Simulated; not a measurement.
# Cd (Cadmium): elastic constants

The task, for Cd (Cadmium): find the equilibrium cell, tighten the relaxation for response calculations and compute the elastic constants.

Program: an electronic-structure code. Level of theory: DFT r2SCAN, scalar-relativistic, plane waves, PAW. These are calculated values, not measurements.

**1. Starting point**

It takes space group P6_3/mmc (No. 194, hexagonal). Conventional cell: a = 2.979 Å, b = 2.979 Å, c = 5.618 Å, α = 90.00°, β = 90.00°, γ = 120.00°. Around Cd (site symmetry -6m2) lie 12 Cd at 2.98 to 3.29 Å.

Structure file:

```cif
data_structure
_symmetry_space_group_name_H-M 'P6_3/mmc'
_symmetry_Int_Tables_number 194
_cell_length_a 2.9789
_cell_length_b 2.9789
_cell_length_c 5.6177
_cell_angle_alpha 90.000
_cell_angle_beta 90.000
_cell_angle_gamma 120.000
_cell_volume 43.17
loop_
_atom_site_label
_atom_site_type_symbol
_atom_site_symmetry_multiplicity
_atom_site_Wyckoff_symbol
_atom_site_fract_x
_atom_site_fract_y
_atom_site_fract_z
_atom_site_occupancy
Cd1 Cd 2 c 0.33333 0.66667 0.25000 1
```

Source of the structure: the Crystallography Open Database.

**2. A first look at the start**

Contents of input.yaml:

```yaml
crystal:
  lattice:
    - [2.97887, 0.0, 0.0]
    - [-1.489435, 2.5797770946, 0.0]
    - [0.0, 0.0, 5.61765]
  atoms:
    - { symbol: Cd, position: [0.3333333333, 0.6666666667, 0.25] }
    - { symbol: Cd, position: [0.6666666667, 0.3333333333, 0.75] }
basis:
  ecutwfc: 500
kpoints:
  mp_grid: { grid: [9, 9, 4] }
hamiltonian:
  xc: r2scan
scf:
  occupations: { method: gaussian, width: 0.1 }
output:
  forces: true
  stress: true
  eigenvalues: true
```

The run is started by

```
dft run input.yaml --threads 1 --pin off --max-ram 2560MiB --backend cpu --events-out ev --progress --plain --runs-dir out
```

The log of the run, shortened:

```text
[...]
SCF converged after 7 iterations
Free energy (F): -16536.319718 eV
[...]
E sigma→0 (E₀):  -16536.316739 eV
Entropy (-TS):   -0.005957 eV (-2.979 meV/atom)
Fermi energy:    14.939851 eV
[...]
--- Forces (eV/Å), atoms counted from 1 ---
  atom   1  Cd     0.00000000     0.00000000     0.00000000
  atom   2  Cd     0.00000000    -0.00000000    -0.00000000
[...]
--- Stress (GPa, compression-positive) ---
       -0.273349       0.000000       0.000000
       -0.000000      -0.273349       0.000000
        0.000000       0.000000       2.465781
  P = ⅓ Tr σ = 0.6397 GPa (6.397 kbar)
--- Band table (eV; the first three rows and the last of 36) ---
  k-point 0: bands = ["-91.4495", "-91.4482", "-51.6009", "-51.5806", "-51.5486", "-51.5486", "-51.5465", "-51.5465", "4.2685", "4.5486", "4.9442", "4.9442", "4.9962", "4.9962", "5.4625", "5.4625", "5.4675", "5.7159", "5.7159", "11.4881", "11.5907", "25.4158", "28.9535", "30.1143"]
[...]
```

Run time: 8.3 s. Hardware: 1 thread of Arm Neoverse N1, shared host; peak memory 0.41 GiB.

The probe gives pressure 0.6 GPa, largest force 0.00 eV/Å, gap on this mesh none (metal). By this gap the next run takes a mesh of 18×18×8.

[end of part 1 of 4]
